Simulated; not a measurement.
# CdTe: the cost of one run

Method: DFT PBE, scalar-relativistic, plane waves, PAW.

## (1) Starting point

The structure is trigonal, space group P3_121 (No. 152). Conventional cell: a = 4.624 Å, b = 4.624 Å, c = 10.500 Å, α = 90.00°, β = 90.00°, γ = 120.00°. Around Cd (site symmetry 2) lie 4 Te at 2.89 to 2.91 Å. Te (site symmetry 2) has 4 Cd at 2.89 to 2.91 Å in its first shell of neighbours.

As a file:

```xyz
54
Lattice="13.8721 0.0000 0.0000 -6.9360 12.0136 0.0000 0.0000 0.0000 10.5001" Properties=species:S:1:pos:R:3 pbc="T T T"
Cd    2.3403    0.0000    3.5000
Cd    0.0283    4.0045    3.5000
Cd   -2.2837    8.0091    3.5000
Cd    6.9643    0.0000    3.5000
Cd    4.6523    4.0045    3.5000
Cd    2.3403    8.0091    3.5000
Cd   11.5883    0.0000    3.5000
Cd    9.2763    4.0045    3.5000
Cd    6.9643    8.0091    3.5000
Cd   -1.1702    2.0268    7.0001
Cd   -3.4822    6.0313    7.0001
Cd   -5.7942   10.0358    7.0001
Cd    3.4539    2.0268    7.0001
Cd    1.1419    6.0313    7.0001
Cd   -1.1702   10.0358    7.0001
Cd    8.0779    2.0268    7.0001
Cd    5.7659    6.0313    7.0001
Cd    3.4539   10.0358    7.0001
Cd    1.1419    1.9778    0.0000
Cd   -1.1701    5.9823    0.0000
Cd   -3.4822    9.9868    0.0000
Cd    5.7659    1.9778    0.0000
Cd    3.4539    5.9823    0.0000
Cd    1.1419    9.9868    0.0000
Cd   10.3899    1.9778    0.0000
Cd    8.0779    5.9823    0.0000
Cd    5.7659    9.9868    0.0000
Te    2.3242    0.0000    8.7501
Te    0.0122    4.0045    8.7501
Te   -2.2998    8.0091    8.7501
Te    6.9483    0.0000    8.7501
Te    4.6363    4.0045    8.7501
Te    2.3242    8.0091    8.7501
Te   11.5723    0.0000    8.7501
Te    9.2603    4.0045    8.7501
Te    6.9483    8.0091    8.7501
Te   -1.1621    2.0129    1.7500
Te   -3.4741    6.0174    1.7500
Te   -5.7861   10.0219    1.7500
Te    3.4619    2.0129    1.7500
Te    1.1499    6.0174    1.7500
Te   -1.1621   10.0219    1.7500
Te    8.0859    2.0129    1.7500
Te    5.7739    6.0174    1.7500
Te    3.4619   10.0219    1.7500
Te    1.1499    1.9917    5.2500
Te   -1.1621    5.9962    5.2500
Te   -3.4741   10.0007    5.2500
Te    5.7739    1.9917    5.2500
Te    3.4619    5.9962    5.2500
Te    1.1499   10.0007    5.2500
Te   10.3979    1.9917    5.2500
Te    8.0859    5.9962    5.2500
Te    5.7739   10.0007    5.2500
```

The runs take a perfect supercell of 54 atoms; the defect goes to fractional position (0.169, 0.000, 0.333).

## (2) The perfect supercell

Input file input.yaml:

```yaml
crystal:
  lattice:
    - [13.872079, 0.0, 0.0]
    - [-6.936039, 12.013573, 0.0]
    - [0.0, 0.0, 10.500072]
  atoms:
    - { symbol: Cd, position: [0.168706, 0.0, 0.333333] }
    - { symbol: Cd, position: [0.168706, 0.333333, 0.333333] }
    - { symbol: Cd, position: [0.168706, 0.666667, 0.333333] }
    - { symbol: Cd, position: [0.502039, 0.0, 0.333333] }
    - { symbol: Cd, position: [0.502039, 0.333333, 0.333333] }
    - { symbol: Cd, position: [0.502039, 0.666667, 0.333333] }
    - { symbol: Cd, position: [0.835372, 0.0, 0.333333] }
    - { symbol: Cd, position: [0.835372, 0.333333, 0.333333] }
    - { symbol: Cd, position: [0.835372, 0.666667, 0.333333] }
    - { symbol: Cd, position: [0.0, 0.168706, 0.666667] }
    - { symbol: Cd, position: [0.0, 0.502039, 0.666667] }
    - { symbol: Cd, position: [0.0, 0.835372, 0.666667] }
    - { symbol: Cd, position: [0.333333, 0.168706, 0.666667] }
    - { symbol: Cd, position: [0.333333, 0.502039, 0.666667] }
    - { symbol: Cd, position: [0.333333, 0.835372, 0.666667] }
    - { symbol: Cd, position: [0.666667, 0.168706, 0.666667] }
    - { symbol: Cd, position: [0.666667, 0.502039, 0.666667] }
    - { symbol: Cd, position: [0.666667, 0.835372, 0.666667] }
    - { symbol: Cd, position: [0.164628, 0.164628, 0.0] }
    - { symbol: Cd, position: [0.164628, 0.497961, 0.0] }
    - { symbol: Cd, position: [0.164628, 0.831294, 0.0] }
    - { symbol: Cd, position: [0.497961, 0.164628, 0.0] }
    - { symbol: Cd, position: [0.497961, 0.497961, 0.0] }
    - { symbol: Cd, position: [0.497961, 0.831294, 0.0] }
    - { symbol: Cd, position: [0.831294, 0.164628, 0.0] }
    - { symbol: Cd, position: [0.831294, 0.497961, 0.0] }
    - { symbol: Cd, position: [0.831294, 0.831294, 0.0] }
    - { symbol: Te, position: [0.167548, 0.0, 0.833333] }
    - { symbol: Te, position: [0.167548, 0.333333, 0.833333] }
    - { symbol: Te, position: [0.167548, 0.666667, 0.833333] }
    - { symbol: Te, position: [0.500881, 0.0, 0.833333] }
    - { symbol: Te, position: [0.500881, 0.333333, 0.833333] }
    - { symbol: Te, position: [0.500881, 0.666667, 0.833333] }
    - { symbol: Te, position: [0.834214, 0.0, 0.833333] }
    - { symbol: Te, position: [0.834214, 0.333333, 0.833333] }
    - { symbol: Te, position: [0.834214, 0.666667, 0.833333] }
    - { symbol: Te, position: [0.0, 0.167548, 0.166667] }
    - { symbol: Te, position: [0.0, 0.500881, 0.166667] }
    - { symbol: Te, position: [0.0, 0.834214, 0.166667] }
    - { symbol: Te, position: [0.333333, 0.167548, 0.166667] }
    - { symbol: Te, position: [0.333333, 0.500881, 0.166667] }
    - { symbol: Te, position: [0.333333, 0.834214, 0.166667] }
    - { symbol: Te, position: [0.666667, 0.167548, 0.166667] }
    - { symbol: Te, position: [0.666667, 0.500881, 0.166667] }
    - { symbol: Te, position: [0.666667, 0.834214, 0.166667] }
    - { symbol: Te, position: [0.165786, 0.165786, 0.5] }
    - { symbol: Te, position: [0.165786, 0.499119, 0.5] }
    - { symbol: Te, position: [0.165786, 0.832452, 0.5] }
    - { symbol: Te, position: [0.499119, 0.165786, 0.5] }
    - { symbol: Te, position: [0.499119, 0.499119, 0.5] }
    - { symbol: Te, position: [0.499119, 0.832452, 0.5] }
    - { symbol: Te, position: [0.832452, 0.165786, 0.5] }
    - { symbol: Te, position: [0.832452, 0.499119, 0.5] }
    - { symbol: Te, position: [0.832452, 0.832452, 0.5] }
basis:
  ecutwfc: 420
  fft_grid_basis: typed
kpoints:
  mp_grid: { grid: [3, 3, 1] }
hamiltonian:
  xc: pbe
  pseudopotentials: { kind: paw }
scf:
  occupations: { method: gaussian, width: 0.05 }
output:
  forces: true
  stress: false
  eigenvalues: true
  bader: false
  write_density: true
  volumetric_format: npy
```

Run with:

```sh
$ dft run input.yaml --threads 8 --pin off --max-ram 16384MiB --backend cpu --events-out ev --progress --plain --runs-dir out
```

Q: Estimate wall time and peak memory on 8 threads of Arm Neoverse V1, shared host.

About 84 s, with a peak of 9.7 GiB.
